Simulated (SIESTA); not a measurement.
## Co2NiPt2: single point with PBE

Co2NiPt2, a slab with vacuum:

```
CELL_PARAMETERS angstrom
2.68872 0.00000 0.00000
0.00000 2.68872 0.00000
0.00000 0.00000 22.33263
ATOMIC_POSITIONS crystal
Co 0.00000 0.00000 0.33583
Pt 0.50000 0.50000 0.41815
Ni 0.00000 0.00000 0.50000
Pt 0.50000 0.50000 0.58185
Co 0.00000 0.00000 0.66417
```

| Property | Result |
| --- | --- |
| Program | SIESTA 5.4.2 |
| Task | single point |
| Functional | PBE |
| Potentials or basis | PseudoDojo 0.4 standard (PBE files) |
| Basis | DZP (energy shift 0.003 Ry; two zetas on semicore shells) |
| Grid cutoff | 800 Ry |
| Energy shift | 0.003 Ry |
| k mesh | 10 × 10 × 1 |
| Occupations | fermi-dirac, width 0.05 eV |
| Spin | collinear spin, ferromagnetic start |
| Starting moments | [2.0, 0.0, 1.0, 0.0, 2.0] μB |
| Fixed moment | 6 μB |
| dipole correction | yes |

```json
{
 "Largest force": "0.709 eV/Å",
 "Net moment": "6.00 μB per cell",
 "Site moments": "Co +2.13; Pt +0.42; Ni +0.89 μB"
}
```

Forces in eV/Å, atoms in the order of the input:
```
Co   0.000  0.000  0.366
Pt   0.000  0.000 -0.709
Ni   0.000  0.000  0.000
Pt   0.000  0.000  0.709
Co   0.000  0.000 -0.366
```

Stress tensor (GPa, compression positive):
```
-1.32  0.00  0.00
 0.00 -1.32  0.00
 0.00  0.00 -0.09
```

Run time: 4.8 min on 1 thread of AMD EPYC 7R43 64-Core Processor (Zen 3) (shared host), peak memory 0.57 GiB.

Caveat: short orbitals over semicore shells can move pressures by several GPa; the basis of atomic orbitals isn't converged, which shifts pressures, moduli and gaps; the total moment is fixed, so each spin has its own Fermi level. Spin-orbit coupling is left out, which matters for the levels of Pt.
